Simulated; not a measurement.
# YPd3: response to strain

YPd3 is deformed so: zz strain of +1 %. What stress and forces result, by LAPW, PAW and all-electron datasets made for the crystal?

Program: an electronic-structure code. Level of theory: DFT LDA, scalar-relativistic. These are calculated values, not measurements.

**1. The structure to begin with**

It takes space group Pm-3m (No. 221, cubic). The conventional cell has a = 4.068 Å, b = 4.068 Å, c = 4.068 Å, α = 90.00°, β = 90.00°, γ = 90.00°. Y (site symmetry m-3m) is surrounded by 12 Pd at 2.88 Å. Pd (site symmetry 4/mmm) has 4 Y at 2.88 Å and 8 Pd at 2.88 Å in its first shell of neighbours.

Coordinates:

```
CELL_PARAMETERS angstrom
4.06800 0.00000 0.00000
0.00000 4.06800 0.00000
0.00000 0.00000 4.06800
ATOMIC_POSITIONS crystal
Y 0.00000 0.00000 0.00000
Pd 0.00000 0.50000 0.50000
Pd 0.50000 0.00000 0.50000
Pd 0.50000 0.50000 0.00000
```

Atoms are numbered in the order of the input: Y1, Pd2, Pd3, Pd4.

**2. The deformed structure**

Space group Pm-3m before, P4/mmm after.

**3. All-electron LAPW**

The input, input.yaml:

```yaml
crystal:
  lattice:
    - [4.068, 0.0, 0.0]
    - [0.0, 4.068, 0.0]
    - [0.0, 0.0, 4.10868]
  atoms:
    - { symbol: "Y", position: [0.0, 0.0, 0.0] }
    - { symbol: Pd, position: [0.0, 0.5, 0.5] }
    - { symbol: Pd, position: [0.5, 0.0, 0.5] }
    - { symbol: Pd, position: [0.5, 0.5, 0.0] }
kpoints:
  mp_grid: { grid: [8, 8, 8] }
  band_path:
    path:
      - [0.0, 0.0, 0.0]
      - [0.0, 0.5, 0.0]
      - [0.5, 0.5, 0.0]
      - [0.0, 0.0, 0.0]
      - [0.0, 0.0, 0.5]
      - [0.0, 0.5, 0.5]
      - [0.5, 0.5, 0.5]
      - [0.0, 0.0, 0.5]
      - [0.0, 0.5, 0.0]
    npoints: 5
scf:
  occupations: { method: fermi_dirac, width: 0.05 }
hamiltonian:
  xc: lda
  pseudopotentials: { kind: all_electron, lapw: { basis_error: 0.001 } }
output:
  forces: true
  stress: true
  eigenvalues: true
```

Launch:

```bash
$ dft run input.yaml --threads 1 --pin off --max-ram 4096MiB --backend cpu --events-out ev --progress --plain --runs-dir out
```

Standard output, cut to the lines that bear on the results:

```text
LAPW: plane waves up to 7.956 Å⁻¹, error target 1.0e-3 eV per atom; small_component_spin mean_spin; Y in spheres of 1.438 Å, 27 of its electrons in bands, Dirac shells []; Pd in spheres of 1.438 Å, 18 of its electrons in bands, Dirac shells []
[...]
Pseudopotentials: kind: all_electron
Pseudopotential: Y, LAPW, valence charge 27, Koelling and Harmon's equation, gaussian nucleus
Pseudopotential: Pd, LAPW, valence charge 18, Koelling and Harmon's equation, gaussian nucleus
Functional definition: SPW92
[...]
Crystal: 4 atoms, lattice volume = 67.993 Å³
Basis set: ecut = 241.1687415713867 eV, 595 PW (Γ), exchange–correlation at level 2
Bands: 49, of which v1, the nominal top of the filled ones, is band 41 counted from 1 (40 counted from 0)
Symmetry: 16 space group operations
Space group: P4/mmm (ITA 123), of the structure as read, at distance tolerance 4.1e-5 Å
k-points: 75 of 512
[...]
SCF iter   1: F=—  HF=-503562.870644 eV  |F-HF|=—  |Δ(HF+E_count)|=         —  Δρ=8.63e-2  dr2=1.08e1  ethr=1.33e-2  ⟨swp⟩=2.0  Hψ=24825  notcnv=0
[...]
the basis was enlarged: its passes take 643.0 KiB over the memory plan, 1 of 1 planned eigensolver slots
[...]
SCF iter  13: F=-503555.519353 eV  HF=-503555.519353 eV  |F-HF|=6.93e-9  |Δ(HF+E_count)|=   4.07e-8  Δρ=1.81e-6  dr2=3.81e-9  ethr=1.26e-10  ⟨swp⟩=2.0  Hψ=10775  notcnv=0
[...]
NSCF: frozen V_eff on 41 k-points
SCF converged after 13 iterations
Free energy (F): -503555.519353 eV
[...]
E sigma→0 (E₀):  -503555.513065 eV
Entropy (-TS):   -0.012576 eV (-3.144 meV/atom)
Fermi energy:    18.811703 eV
[...]
--- Forces (eV/Å), atoms counted from 1 ---
  atom   1  Y     -0.00000000    -0.00000000     0.00000000
  atom   2  Pd     0.00000000     0.00000000     0.00000000
  atom   3  Pd    -0.00000000     0.00000000     0.00000000
  atom   4  Pd     0.00000000     0.00000000     0.00000000
[...]
--- Stress (GPa, compression-positive) ---
       -6.754808       0.000000       0.000000
        0.000000      -6.754808       0.000000
        0.000000       0.000000      -7.609915
  P = ⅓ Tr σ = -7.0398 GPa (-70.398 kbar)
--- Band table (eV; the first three rows and the last of 75) ---
[...]
```

Run time: 2 min. Hardware: 1 thread of Arm Neoverse V1, shared host; peak memory 0.77 GiB.

Read from it: pressure -7.04 GPa; no gap.

**4. Frozen-core PAW**

The input, input.yaml:

```yaml
crystal:
  lattice:
    - [4.068, 0.0, 0.0]
    - [0.0, 4.068, 0.0]
    - [0.0, 0.0, 4.10868]
  atoms:
    - { symbol: "Y", position: [0.0, 0.0, 0.0] }
    - { symbol: Pd, position: [0.0, 0.5, 0.5] }
    - { symbol: Pd, position: [0.5, 0.0, 0.5] }
    - { symbol: Pd, position: [0.5, 0.5, 0.0] }
kpoints:
  mp_grid: { grid: [8, 8, 8] }
scf:
  occupations: { method: fermi_dirac, width: 0.05 }
hamiltonian:
  xc: lda
  pseudopotentials: { kind: paw }
output:
  forces: true
  stress: true
  eigenvalues: true
  efg: { contact_densities: true }
```

Launch:

```bash
$ dft run input.yaml --threads 1 --pin off --max-ram 4096MiB --backend cpu --events-out ev --progress --plain --runs-dir out
```

Standard output, cut to the lines that bear on the results:

```text
Y, Pd: output.efg is read without spin–orbit coupling, which moves field gradients at and beside such atoms by some per cent and up to a factor of two; PAW files take it under magnetization.noncollinear and magnetization.spin_orbit
[...]
Pseudopotentials: kind: paw
Pseudopotential: Y, paw, valence charge 11, recommended cutoff 420 eV (normal)
Pseudopotential: Pd, paw, valence charge 18, recommended cutoff 420 eV (normal)
Functional definition: SPW92
[...]
Crystal: 4 atoms, lattice volume = 67.993 Å³
Basis set: ecut = 420 eV, 1357 PW (Γ)
Bands: 39, of which v1, the nominal top of the filled ones, is band 33 counted from 1 (32 counted from 0)
Symmetry: 16 space group operations
Space group: P4/mmm (ITA 123), of the structure as read, at distance tolerance 4.1e-5 Å
k-points: 75 of 512
[...]
--- Stress (GPa, compression-positive) ---
       -6.748678       0.000000       0.000000
        0.000000      -6.748678       0.000000
        0.000000       0.000000      -7.603262
  P = ⅓ Tr σ = -7.0335 GPa (-70.335 kbar)
--- PAW observables at the nuclei: V_zz in 10²¹ V/m², potentials from the cell's mean, atoms counted from 1 ---
  atom   1  Y  V_zz =    -0.016687   η = 0.0000   by run symmetry: allowed
            electrostatic potential = -5724.168396 V   contact ρ = 441942.933550 e/Å³
  atom   2  Pd V_zz =    -8.665952   η = 0.0355   by run symmetry: allowed
            electrostatic potential = -7253.462649 V   contact ρ = 862106.935343 e/Å³
  atom   3  Pd V_zz =    -8.665952   η = 0.0355   by run symmetry: allowed
            electrostatic potential = -7253.462649 V   contact ρ = 862106.935343 e/Å³
  atom   4  Pd V_zz =    -8.957837   η = 0.0000   by run symmetry: allowed
            electrostatic potential = -7253.447833 V   contact ρ = 862107.253951 e/Å³
--- Band table (eV; the first three rows and the last of 75) ---
[...]
```

It took 11 s on 1 thread of Arm Neoverse V1, shared host; peak memory 0.45 GiB.

Read from it: pressure -7.03 GPa; no gap; Vzz Y1 -0.02 (η = 0.00), Pd2 -8.67 (η = 0.04), Pd4 -8.96 (η = 0.00) (10²¹ V/m²).

**5. Datasets made for this crystal**

Edit input.yaml of step 4 so:

```diff
@@ -16,3 +16,3 @@
   xc: lda
-  pseudopotentials: { kind: paw }
+  pseudopotentials: { kind: all_electron, datasets: crystal }
 output:
```

Launch:

```bash
$ dft run input.yaml --threads 1 --pin off --max-ram 4096MiB --backend cpu --events-out ev --progress --plain --runs-dir out
```

Standard output, cut to the lines that bear on the results:

```text
[...]
band count auto-derived: 41 (N_el = 65.0; filled up to band 33; 39 by the electrons, moments and atoms)
Y, Pd: output.efg is read without spin–orbit coupling, which moves field gradients at and beside such atoms by some per cent and up to a factor of two; PAW files take it under magnetization.noncollinear and magnetization.spin_orbit
[...]
Pseudopotentials: kind: all_electron
Pseudopotential: Y, paw, valence charge 11, recommended cutoff 260 eV (normal), Koelling and Harmon's equation, gaussian nucleus
Pseudopotential: Pd, paw, valence charge 18, recommended cutoff 260 eV (normal), Koelling and Harmon's equation, gaussian nucleus
Functional definition: SPW92
[...]
Crystal: 4 atoms, lattice volume = 67.993 Å³
Basis set: ecut = 260 eV, 627 PW (Γ)
Bands: 41, of which v1, the nominal top of the filled ones, is band 33 counted from 1 (32 counted from 0)
[...]
--- Stress (GPa, compression-positive) ---
       -6.753830       0.000000       0.000000
        0.000000      -6.753830       0.000000
        0.000000       0.000000      -7.609159
  P = ⅓ Tr σ = -7.0389 GPa (-70.389 kbar)
--- PAW observables at the nuclei: V_zz in 10²¹ V/m², potentials from the cell's mean, atoms counted from 1 ---
  atom   1  Y  V_zz =    -0.015368   η = 0.0000   by run symmetry: allowed
            electrostatic potential = -5720.016092 V   contact ρ = 442003.015147 e/Å³
  atom   2  Pd V_zz =    -8.562282   η = 0.0364   by run symmetry: allowed
            electrostatic potential = -7249.426677 V   contact ρ = 862097.783240 e/Å³
  atom   3  Pd V_zz =    -8.562282   η = 0.0364   by run symmetry: allowed
            electrostatic potential = -7249.426677 V   contact ρ = 862097.783222 e/Å³
  atom   4  Pd V_zz =    -8.850836   η = -0.0000   by run symmetry: allowed
            electrostatic potential = -7249.412125 V   contact ρ = 862098.130955 e/Å³
--- Band table (eV; the first three rows and the last of 75) ---
[...]
```

Run time: 43 s. Hardware: 1 thread of Arm Neoverse V1, shared host; peak memory 0.86 GiB.

Read from it: pressure -7.04 GPa; no gap; Vzz Y1 -0.02 (η = 0.00), Pd2 -8.56 (η = 0.04), Pd4 -8.85 (η = 0.00) (10²¹ V/m²).

**6. Side by side**

Stress (GPa, compression positive):

| method | xx | yy | zz | yz | xz | xy |
| --- | --- | --- | --- | --- | --- | --- |
| LAPW | -6.75 | -6.75 | -7.61 | 0.00 | 0.00 | 0.00 |
| PAW | -6.75 | -6.75 | -7.60 | 0.00 | 0.00 | 0.00 |
| crystal datasets | -6.75 | -6.75 | -7.61 | 0.00 | 0.00 | 0.00 |

| method | pressure (GPa) | Vzz Y1 (10²¹ V/m²) | Vzz Pd2 (10²¹ V/m²) | Vzz Pd4 (10²¹ V/m²) | SCF cycles, by the record's count |
| --- | --- | --- | --- | --- | --- |
| LAPW | -7.04 | – | – | – | 13 |
| PAW | -7.03 | -0.02 | -8.67 | -8.96 | 6 |
| crystal datasets | -7.04 | -0.02 | -8.56 | -8.85 | 11 |

**7. What came out**

| quantity | value |
| --- | --- |
| pressure | LAPW -7.04, PAW -7.03, crystal datasets -7.04 GPa |
| largest shear or deviatoric stress (LAPW) | 0.57 GPa |

In words: The largest part of the stress beyond the pressure is 0.57 GPa in size, in the zz component; the atoms are carried along and not relaxed. No run of the undeformed cell stands beside it, so pressure and stress hold what the given cell had before the change, as far as its symmetry allows. PAW: stress within 0.01 GPa of LAPW. Crystal datasets: stress within 0.01 GPa of LAPW.
